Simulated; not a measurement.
# C5H18N4Zr: single points with varied inputs

How do the results and run time of C5H18N4Zr respond when the settings are drawn wide?

Program: an electronic-structure code, Gaussian basis. Level of theory: the settings change from run to run. These are calculated values, not measurements.

### Step 1. The relaxed structure

The structure was relaxed beforehand with PBE0-D4 in a triple-zeta def2 set. Zr takes a core potential in def2 sets; no spin-orbit term is included.

SMILES `C[NH][Zr]([NH]C)([NH]C)[N](C)C`, 28 atoms, charge 0, spin multiplicity 1.

Atoms are counted from 1 here; the program's logs count them from 0.

Bond lengths: C1–N2 1.446 Å, C1–H11 1.098 Å, C1–H12 1.098 Å, C1–H13 1.097 Å, N2–Zr3 2.056 Å, N2–H14 1.011 Å, Zr3–N4 2.051 Å, Zr3–N6 2.057 Å, Zr3–N8 2.039 Å, N4–C5 1.447 Å, N4–H15 1.012 Å, C5–H16 1.098 Å, C5–H17 1.098 Å, C5–H18 1.094 Å, N6–C7 1.447 Å, N6–H19 1.014 Å, C7–H20 1.098 Å, C7–H21 1.099 Å and more. Angles: N2–C1–H11 113.1°, N2–C1–H12 112.7°, N2–C1–H13 110.1°, H11–C1–H12 107.7°, H11–C1–H13 106.6°, H12–C1–H13 106.2°, C1–N2–Zr3 123.9°, C1–N2–H14 111.4°, Zr3–N2–H14 124.7°, N2–Zr3–N4 106.9°, N2–Zr3–N6 113.0°, N2–Zr3–N8 109.4°, N4–Zr3–N6 107.8°, N4–Zr3–N8 109.7°, N6–Zr3–N8 109.9°, Zr3–N4–C5 128.6°, Zr3–N4–H15 120.1°, C5–N4–H15 111.0° and more.

As a file:

```xyz
28
C5H18N4Zr
C    -1.06214    1.24949   -2.85394
N    -0.29072    0.27780   -2.11026
Zr   -0.17256    0.23590   -0.05834
N    -2.05733   -0.16890    0.64070
C    -3.09004   -0.98047    0.03355
N     0.42532    2.03152    0.74888
C     1.43222    2.31128    1.74997
N     1.10563   -1.24440    0.51768
C     0.95332   -2.46868    1.25335
C     2.46604   -0.99417    0.10805
H    -0.44080    1.91374   -3.46981
H    -1.80795    0.78507   -3.51253
H    -1.62157    1.89407   -2.16488
H     0.19673   -0.35653   -2.72861
H    -2.40288    0.29862    1.46948
H    -3.41026   -1.80815    0.68059
H    -3.98638   -0.40253   -0.22873
H    -2.71640   -1.42516   -0.89336
H     0.04935    2.89547    0.37472
H     1.02822    2.85715    2.61289
H     2.27504    2.89592    1.35654
H     1.84558    1.37416    2.13463
H     1.26321   -3.34317    0.66065
H    -0.09008   -2.60976    1.54175
H     1.56084   -2.47179    2.17168
H     3.15176   -0.91712    0.96577
H     2.54281   -0.04659   -0.44551
H     2.85305   -1.78278   -0.55489
```

### Step 2. CAM-B3LYP/def2-TZVPD

Set apart from the defaults: coordinates scaled by 1.25, D3(BJ) with three-body dispersion.

Input file in.yaml:

```yaml
crystal:
  periodic: [false, false, false]
  atoms:
    - {symbol: C, position_ang: [-1.327675, 1.561864, -3.567422]}
    - {symbol: N, position_ang: [-0.363395, 0.347249, -2.637824]}
    - {symbol: Zr, position_ang: [-0.215699, 0.294880, -0.072929]}
    - {symbol: N, position_ang: [-2.571664, -0.211122, 0.800877]}
    - {symbol: C, position_ang: [-3.862553, -1.225582, 0.041939]}
    - {symbol: N, position_ang: [0.531647, 2.539393, 0.936097]}
    - {symbol: C, position_ang: [1.790270, 2.889094, 2.187458]}
    - {symbol: N, position_ang: [1.382034, -1.555502, 0.647102]}
    - {symbol: C, position_ang: [1.191652, -3.085856, 1.566687]}
    - {symbol: C, position_ang: [3.082548, -1.242714, 0.135060]}
    - {symbol: H, position_ang: [-0.551002, 2.392175, -4.337262]}
    - {symbol: H, position_ang: [-2.259935, 0.981336, -4.390665]}
    - {symbol: H, position_ang: [-2.026963, 2.367581, -2.706095]}
    - {symbol: H, position_ang: [0.245919, -0.445668, -3.410762]}
    - {symbol: H, position_ang: [-3.003603, 0.373272, 1.836851]}
    - {symbol: H, position_ang: [-4.262822, -2.260190, 0.850744]}
    - {symbol: H, position_ang: [-4.982976, -0.503164, -0.285918]}
    - {symbol: H, position_ang: [-3.395496, -1.781449, -1.116701]}
    - {symbol: H, position_ang: [0.061689, 3.619338, 0.468398]}
    - {symbol: H, position_ang: [1.285268, 3.571442, 3.266113]}
    - {symbol: H, position_ang: [2.843799, 3.619899, 1.695675]}
    - {symbol: H, position_ang: [2.306970, 1.717700, 2.668287]}
    - {symbol: H, position_ang: [1.579013, -4.178958, 0.825810]}
    - {symbol: H, position_ang: [-0.112600, -3.262199, 1.927190]}
    - {symbol: H, position_ang: [1.951046, -3.089741, 2.714595]}
    - {symbol: H, position_ang: [3.939704, -1.146397, 1.207212]}
    - {symbol: H, position_ang: [3.178514, -0.058235, -0.556891]}
    - {symbol: H, position_ang: [3.566309, -2.228474, -0.693614]}
basis:
  gaussian: {orbitals: def2-TZVPD}
hamiltonian: {xc: {name: CAM-B3LYP}, dispersion: d3bjatm}
```

Run with:

```console
dft run in.yaml --threads 4 --pin off --events-out ev --progress --plain --max-ram 66560MiB --backend cuda --devices 0, --max-vram 37GiB
```

The log of the run:

```text
Functional definition: CAM-B3LYP
  name "CAM-B3LYP"
  cite "Yanai, Tew & Handy, Chem. Phys. Lett. 393, 51 (2004) doi:10.1016/j.cplett.2004.06.011"
  cite "Iikura, Tsuneda, Yanai & Hirao, J. Chem. Phys. 115, 3540 (2001) doi:10.1063/1.1383587"
  cite "Becke, Phys. Rev. A 38, 3098 (1988) doi:10.1103/PhysRevA.38.3098"
  cite "Lee, Yang & Parr, Phys. Rev. B 37, 785 (1988) doi:10.1103/PhysRevB.37.785"
  cite "Vosko, Wilk & Nusair, Can. J. Phys. 58, 1200 (1980) doi:10.1139/p80-159"
  parameter alpha = 0.19
  parameter beta = 0.46
  parameter omega = 0.33/bohr
  parameter ac = 0.81
  # Exact exchange under (alpha + beta erf(omega r))/r, Becke's under what is left of 1/r.
  exchange = (1 - alpha - beta)*b88_x + beta*b88_x_sr(omega) + alpha*exact_x + beta*exact_x_lr(omega)
  correlation = (1 - ac)*vwn5_c + ac*lyp_c
2859 factors; their error is unknown
1331 factors; integrals over basis functions are off by at most 5.3e-6 eV
mean field evaluation 1: about -12665.9283 eV, gradient 1.0e2 eV
mean field evaluation 2: about -12323.7824 eV, gradient 3.6e2 eV
mean field evaluation 4: about -12689.1934 eV, gradient 3.3e1 eV
mean field evaluation 8: about -12692.2635 eV, gradient 3.0e-1 eV
mean field evaluation 16: about -12692.2362 eV, gradient 1.5e-2 eV
mean field -12692.23615787 eV, -466.4310756950 hartree, gradient 3.7e-5 eV, S^2 0.000000; 0 other end points of the search recorded, 0 dependent functions left out
reference -12692.23642584 eV, -466.4310855426 hartree; 44, 44 occupied and 491, 491 virtual orbitals, 2859 factors
Total energy: -12692.76872870 eV, -466.4506473123 hartree
```

Wall time 6.5 s (1 × H100 (card shared with other runs) with 4 threads, shared host).

### Step 3. B2GP-PLYP/def2-TZVPP

Options: coordinates scaled by 1.12.

Input file in.yaml:

```yaml
crystal:
  periodic: [false, false, false]
  atoms:
    - {symbol: C, position_ang: [-1.189597, 1.399430, -3.196410]}
    - {symbol: N, position_ang: [-0.325602, 0.311135, -2.363490]}
    - {symbol: Zr, position_ang: [-0.193266, 0.264212, -0.065344]}
    - {symbol: N, position_ang: [-2.304211, -0.189165, 0.717586]}
    - {symbol: C, position_ang: [-3.460847, -1.098121, 0.037578]}
    - {symbol: N, position_ang: [0.476356, 2.275297, 0.838743]}
    - {symbol: C, position_ang: [1.604082, 2.588629, 1.959962]}
    - {symbol: N, position_ang: [1.238303, -1.393730, 0.579804]}
    - {symbol: C, position_ang: [1.067720, -2.764927, 1.403751]}
    - {symbol: C, position_ang: [2.761963, -1.113472, 0.121014]}
    - {symbol: H, position_ang: [-0.493698, 2.143389, -3.886187]}
    - {symbol: H, position_ang: [-2.024902, 0.879277, -3.934036]}
    - {symbol: H, position_ang: [-1.816159, 2.121353, -2.424661]}
    - {symbol: H, position_ang: [0.220343, -0.399318, -3.056042]}
    - {symbol: H, position_ang: [-2.691228, 0.334452, 1.645819]}
    - {symbol: H, position_ang: [-3.819488, -2.025130, 0.762267]}
    - {symbol: H, position_ang: [-4.464747, -0.450835, -0.256183]}
    - {symbol: H, position_ang: [-3.042364, -1.596178, -1.000564]}
    - {symbol: H, position_ang: [0.055273, 3.242927, 0.419684]}
    - {symbol: H, position_ang: [1.151600, 3.200012, 2.926437]}
    - {symbol: H, position_ang: [2.548044, 3.243429, 1.519325]}
    - {symbol: H, position_ang: [2.067045, 1.539059, 2.390785]}
    - {symbol: H, position_ang: [1.414796, -3.744346, 0.739926]}
    - {symbol: H, position_ang: [-0.100890, -2.922930, 1.726762]}
    - {symbol: H, position_ang: [1.748137, -2.768408, 2.432277]}
    - {symbol: H, position_ang: [3.529975, -1.027172, 1.081662]}
    - {symbol: H, position_ang: [2.847949, -0.052179, -0.498974]}
    - {symbol: H, position_ang: [3.195413, -1.996713, -0.621478]}
basis:
  gaussian: {orbitals: def2-TZVPP}
hamiltonian: {xc: {name: B2GP-PLYP}}
output: {forces: true}
```

Same command.

The log of the run (excerpt; [...] marks lines left out):

```text
Functional definition: B2GP-PLYP
  name "B2GP-PLYP"
  cite "Karton, Tarnopolsky, Lamère, Schatz & Martin, J. Phys. Chem. A 112, 12868 (2008) doi:10.1021/jp801805p"
  cite "Becke, Phys. Rev. A 38, 3098 (1988) doi:10.1103/PhysRevA.38.3098"
  cite "Lee, Yang & Parr, Phys. Rev. B 37, 785 (1988) doi:10.1103/PhysRevB.37.785"
[...]
3484 factors; integrals over basis functions are off by at most 1.0e-3 eV
[...]
mean field -12679.16023757 eV, -465.9505444873 hartree, gradient 8.7e-6 eV, S^2 0.000000; 0 other end points of the search recorded, 0 dependent functions left out
9 core orbitals not correlated: weight in the atoms' cores, before any rotation towards them, 1.000 or more for the frozen orbitals, at most 0.000 for the correlated occupied ones
reference -12679.16049076 eV, -465.9505537916 hartree; 35, 35 occupied and 543, 543 virtual orbitals, 3484 factors
[...]
Atom 18 at     0.055273     3.242927     0.419684 Å, force     1.530044    -3.078310     1.491632 eV/Å
Atom 19 at     1.151600     3.200012     2.926437 Å, force     1.044921    -1.620036    -2.679334 eV/Å
Atom 20 at     2.548044     3.243429     1.519325 Å, force    -2.608843    -1.733335     1.022759 eV/Å
Atom 21 at     2.067045     1.539059     2.390785 Å, force    -1.398419     2.728239    -1.320221 eV/Å
Atom 22 at     1.414796    -3.744346     0.739926 Å, force    -0.887843     2.711866     1.631595 eV/Å
Atom 23 at    -0.100890    -2.922930     1.726762 Å, force     3.131215     0.640715    -0.991005 eV/Å
Atom 24 at     1.748137    -2.768408     2.432277 Å, force    -1.752696     0.168673    -2.773315 eV/Å
Atom 25 at     3.529975    -1.027172     1.081662 Å, force    -2.153944    -0.259768    -2.454283 eV/Å
Atom 26 at     2.847949    -0.052179    -0.498974 Å, force    -0.457790    -2.781630     1.675317 eV/Å
Atom 27 at     3.195413    -1.996713    -0.621478 Å, force    -1.284248     2.268906     1.985319 eV/Å
Dipole moment:     0.076389     0.003565    -0.028625 e Å
```

It took 22 s on 1 × H100 (card shared with other runs) with 4 threads, shared host; peak host memory 4.4 GiB.

Largest force 3.789 eV/Å, dipole 0.39 D.

### Step 4. PBE/def2-TZVP

Options: charge +1, multiplicity 2, restricted open-shell orbitals, D3(BJ) with three-body dispersion, high accuracy.

Input file in.yaml:

```yaml
crystal:
  periodic: [false, false, false]
  atoms:
    - {symbol: C, position_ang: [-1.062140, 1.249491, -2.853938]}
    - {symbol: N, position_ang: [-0.290716, 0.277799, -2.110259]}
    - {symbol: Zr, position_ang: [-0.172559, 0.235904, -0.058343]}
    - {symbol: N, position_ang: [-2.057331, -0.168898, 0.640702]}
    - {symbol: C, position_ang: [-3.090042, -0.980465, 0.033551]}
    - {symbol: N, position_ang: [0.425318, 2.031515, 0.748878]}
    - {symbol: C, position_ang: [1.432216, 2.311275, 1.749967]}
    - {symbol: N, position_ang: [1.105627, -1.244402, 0.517682]}
    - {symbol: C, position_ang: [0.953322, -2.468685, 1.253349]}
    - {symbol: C, position_ang: [2.466038, -0.994172, 0.108048]}
    - {symbol: H, position_ang: [-0.440801, 1.913740, -3.469810]}
    - {symbol: H, position_ang: [-1.807948, 0.785069, -3.512532]}
    - {symbol: H, position_ang: [-1.621571, 1.894065, -2.164876]}
    - {symbol: H, position_ang: [0.196735, -0.356534, -2.728609]}
    - {symbol: H, position_ang: [-2.402882, 0.298618, 1.469481]}
    - {symbol: H, position_ang: [-3.410258, -1.808152, 0.680595]}
    - {symbol: H, position_ang: [-3.986381, -0.402531, -0.228735]}
    - {symbol: H, position_ang: [-2.716397, -1.425159, -0.893361]}
    - {symbol: H, position_ang: [0.049351, 2.895471, 0.374718]}
    - {symbol: H, position_ang: [1.028215, 2.857154, 2.612891]}
    - {symbol: H, position_ang: [2.275039, 2.895919, 1.356540]}
    - {symbol: H, position_ang: [1.845576, 1.374160, 2.134629]}
    - {symbol: H, position_ang: [1.263210, -3.343166, 0.660648]}
    - {symbol: H, position_ang: [-0.090080, -2.609759, 1.541752]}
    - {symbol: H, position_ang: [1.560837, -2.471793, 2.171676]}
    - {symbol: H, position_ang: [3.151763, -0.917118, 0.965770]}
    - {symbol: H, position_ang: [2.542811, -0.046588, -0.445512]}
    - {symbol: H, position_ang: [2.853047, -1.782780, -0.554891]}
basis:
  gaussian: {orbitals: def2-TZVP}
total_charge: 1
magnetization: {spin_polarized: false, initial_magnetization: 1}
hamiltonian: {xc: {name: PBE}, dispersion: d3bjatm}
accuracy: high
output: {forces: true}
```

Launched as before.

The log of the run (excerpt; [...] marks lines left out):

```text
Functional definition: PBE
  name "PBE"
  cite "Perdew, Burke & Ernzerhof, Phys. Rev. Lett. 77, 3865 (1996) doi:10.1103/PhysRevLett.77.3865"
  parent pbe
[...]
8315 factors; integrals over basis functions are off by at most 2.0e-7 eV
[...]
mean field -12705.24347935 eV, -466.9090859428 hartree, gradient 1.5e-8 eV, S^2 0.750000; 7 other end points of the search recorded, 0 dependent functions left out
[...]
reference -12705.24348804 eV, -466.9090862622 hartree; 44, 43 occupied and 383, 384 virtual orbitals, 8315 factors
Total energy: -12705.95740178 eV, -466.9353221083 hartree
Atom 0 at    -1.062140     1.249491    -2.853938 Å, force    -0.246193     0.171311     0.164432 eV/Å
Atom 1 at    -0.290716     0.277799    -2.110259 Å, force     0.002496     0.557739    -0.219103 eV/Å
Atom 2 at    -0.172559     0.235904    -0.058343 Å, force    -0.458551     0.165616     0.335275 eV/Å
[...]
Atom 18 at     0.049351     2.895471     0.374718 Å, force    -0.323363     0.402504    -0.109755 eV/Å
Atom 19 at     1.028215     2.857154     2.612891 Å, force    -0.088507     0.146661     0.082737 eV/Å
Atom 20 at     2.275039     2.895919     1.356540 Å, force     0.086350     0.119056    -0.178014 eV/Å
Atom 21 at     1.845576     1.374160     2.134629 Å, force     0.120672    -0.188091     0.067177 eV/Å
Atom 22 at     1.263210    -3.343166     0.660648 Å, force     0.137393    -0.093114    -0.096334 eV/Å
Atom 23 at    -0.090080    -2.609759     1.541752 Å, force    -0.198501    -0.025062     0.087937 eV/Å
Atom 24 at     1.560837    -2.471793     2.171676 Å, force     0.135788     0.078167     0.092774 eV/Å
Atom 25 at     3.151763    -0.917118     0.965770 Å, force     0.042273    -0.050168     0.151955 eV/Å
Atom 26 at     2.542811    -0.046588    -0.445512 Å, force     0.024648     0.192478    -0.109661 eV/Å
Atom 27 at     2.853047    -1.782780    -0.554891 Å, force     0.005740    -0.162795    -0.055939 eV/Å
Dipole moment:     0.112435    -0.025086    -0.144651 e Å
```

Run time: 46 s. Hardware: 1 × H100 (card shared with other runs) with 4 threads, shared host; peak host memory 2.2 GiB.

Largest force 0.801 eV/Å.

### Step 5. revPBE/def2-SVP

Set apart from the defaults: density fitting with def2-universal-jkfit, D4 dispersion.

Edit in.yaml of step 4 so:

```diff
@@ -32,7 +32,4 @@
 basis:
-  gaussian: {orbitals: def2-TZVP}
-total_charge: 1
-magnetization: {spin_polarized: false, initial_magnetization: 1}
-hamiltonian: {xc: {name: PBE}, dispersion: d3bjatm}
-accuracy: high
+  gaussian: {orbitals: def2-SVP, fitting: {mean_field: def2-universal-jkfit}}
+hamiltonian: {xc: {name: revPBE}, dispersion: d4}
 output: {forces: true}
```

Run with:

```console
dft run in.yaml --threads 4 --pin off --events-out ev --progress --plain --max-ram 66560MiB --backend cpu
```

The log of the run (excerpt; [...] marks lines left out):

```text
Functional definition: revPBE
  name "revPBE"
  cite "Zhang & Yang, Phys. Rev. Lett. 80, 890 (1998) doi:10.1103/PhysRevLett.80.890"
  cite "Perdew, Burke & Ernzerhof, Phys. Rev. Lett. 77, 3865 (1996) doi:10.1103/PhysRevLett.77.3865"
[...]
1262 factors; integrals over basis functions are off by at most 2.4e-1 eV
[...]
mean field -12711.20164449 eV, -467.1280444730 hartree, gradient 7.3e-5 eV, S^2 0.000000; 0 other end points of the search recorded, 0 dependent functions left out
[...]
reference -12711.20176458 eV, -467.1280488863 hartree; 44, 44 occupied and 203, 203 virtual orbitals, 1262 factors
Total energy: -12713.21875458 eV, -467.2021719018 hartree
Atom 0 at    -1.062140     1.249491    -2.853938 Å, force     0.189385    -0.237985     0.156287 eV/Å
Atom 1 at    -0.290716     0.277799    -2.110259 Å, force    -0.114579     0.130524     0.376898 eV/Å
[...]
Atom 18 at     0.049351     2.895471     0.374718 Å, force    -0.255495     0.561039    -0.254079 eV/Å
Atom 19 at     1.028215     2.857154     2.612891 Å, force    -0.161461     0.308906     0.499846 eV/Å
Atom 20 at     2.275039     2.895919     1.356540 Å, force     0.490554     0.329024    -0.155556 eV/Å
Atom 21 at     1.845576     1.374160     2.134629 Å, force     0.235813    -0.467141     0.218734 eV/Å
Atom 22 at     1.263210    -3.343166     0.660648 Å, force     0.160261    -0.485451    -0.269540 eV/Å
Atom 23 at    -0.090080    -2.609759     1.541752 Å, force    -0.544202    -0.099125     0.161359 eV/Å
Atom 24 at     1.560837    -2.471793     2.171676 Å, force     0.310290    -0.046301     0.485967 eV/Å
Atom 25 at     3.151763    -0.917118     0.965770 Å, force     0.395629     0.041784     0.418489 eV/Å
Atom 26 at     2.542811    -0.046588    -0.445512 Å, force     0.044956     0.448142    -0.259829 eV/Å
Atom 27 at     2.853047    -1.782780    -0.554891 Å, force     0.250261    -0.397208    -0.345491 eV/Å
Dipole moment:     0.045253     0.061476    -0.048163 e Å
```

Run time: 9.5 s. Hardware: 4 threads, shared host.

Largest force 0.683 eV/Å, dipole 0.43 D.

### Step 6. rPW86-PBE/def2-SVPD

Options: charge +1, multiplicity 2, high accuracy.

Edit in.yaml of step 5 so:

```diff
@@ -32,4 +32,7 @@
 basis:
-  gaussian: {orbitals: def2-SVP, fitting: {mean_field: def2-universal-jkfit}}
-hamiltonian: {xc: {name: revPBE}, dispersion: d4}
+  gaussian: {orbitals: def2-SVPD}
+total_charge: 1
+magnetization: {spin_polarized: true, initial_magnetization: 1}
+hamiltonian: {xc: {name: rPW86-PBE}}
+accuracy: high
 output: {forces: true}
```

Run with:

```console
dft run in.yaml --threads 4 --pin off --events-out ev --progress --plain --max-ram 66560MiB --backend cuda --devices 0, --max-vram 37GiB
```

The log of the run (excerpt; [...] marks lines left out):

```text
Functional definition: rPW86-PBE
  name "rPW86-PBE"
  cite "Murray, Lee & Langreth, J. Chem. Theory Comput. 5, 2754 (2009) doi:10.1021/ct900365q"
  cite "Perdew, Burke & Ernzerhof, Phys. Rev. Lett. 77, 3865 (1996) doi:10.1103/PhysRevLett.77.3865"
  parent pbe
[...]
7548 factors; integrals over basis functions are off by at most 1.2e-8 eV
[...]
mean field -12735.35004645 eV, -468.0154818769 hartree, gradient 1.9e-8 eV, S^2 0.756474; 14 other end points of the search recorded, 0 dependent functions left out
[...]
reference -12735.35007350 eV, -468.0154828710 hartree; 44, 43 occupied and 314, 315 virtual orbitals, 7548 factors
Total energy: -12735.35007350 eV, -468.0154828710 hartree
Atom 0 at    -1.062140     1.249491    -2.853938 Å, force    -0.284778     0.215723     0.135496 eV/Å
Atom 1 at    -0.290716     0.277799    -2.110259 Å, force     0.062543     0.494431    -0.473632 eV/Å
[...]
Atom 18 at     0.049351     2.895471     0.374718 Å, force    -0.386268     0.465748    -0.154860 eV/Å
Atom 19 at     1.028215     2.857154     2.612891 Å, force    -0.145050     0.227182     0.212688 eV/Å
Atom 20 at     2.275039     2.895919     1.356540 Å, force     0.214610     0.215388    -0.233270 eV/Å
Atom 21 at     1.845576     1.374160     2.134629 Å, force     0.190112    -0.328130     0.135471 eV/Å
Atom 22 at     1.263210    -3.343166     0.660648 Å, force     0.187015    -0.220742    -0.183175 eV/Å
Atom 23 at    -0.090080    -2.609759     1.541752 Å, force    -0.350856    -0.062299     0.139092 eV/Å
Atom 24 at     1.560837    -2.471793     2.171676 Å, force     0.226302     0.073272     0.228376 eV/Å
Atom 25 at     3.151763    -0.917118     0.965770 Å, force     0.144165    -0.044900     0.273616 eV/Å
Atom 26 at     2.542811    -0.046588    -0.445512 Å, force     0.044915     0.298753    -0.175209 eV/Å
Atom 27 at     2.853047    -1.782780    -0.554891 Å, force     0.063999    -0.273262    -0.147989 eV/Å
Dipole moment:     0.120662    -0.030281    -0.147742 e Å
```

Wall time 71 s (1 × H100 (card shared with other runs) with 4 threads, shared host); peak host memory 2.6 GiB.

Largest force 0.979 eV/Å, ⟨S²⟩ 0.756.

(Continued in part 2 of 2.)

Hardware for the timed runs behind this: 4 threads (processor not recorded), plus one NVIDIA H100 GPU for 4 of the runs. Some GPUs were shared with other jobs. The program was a development build.
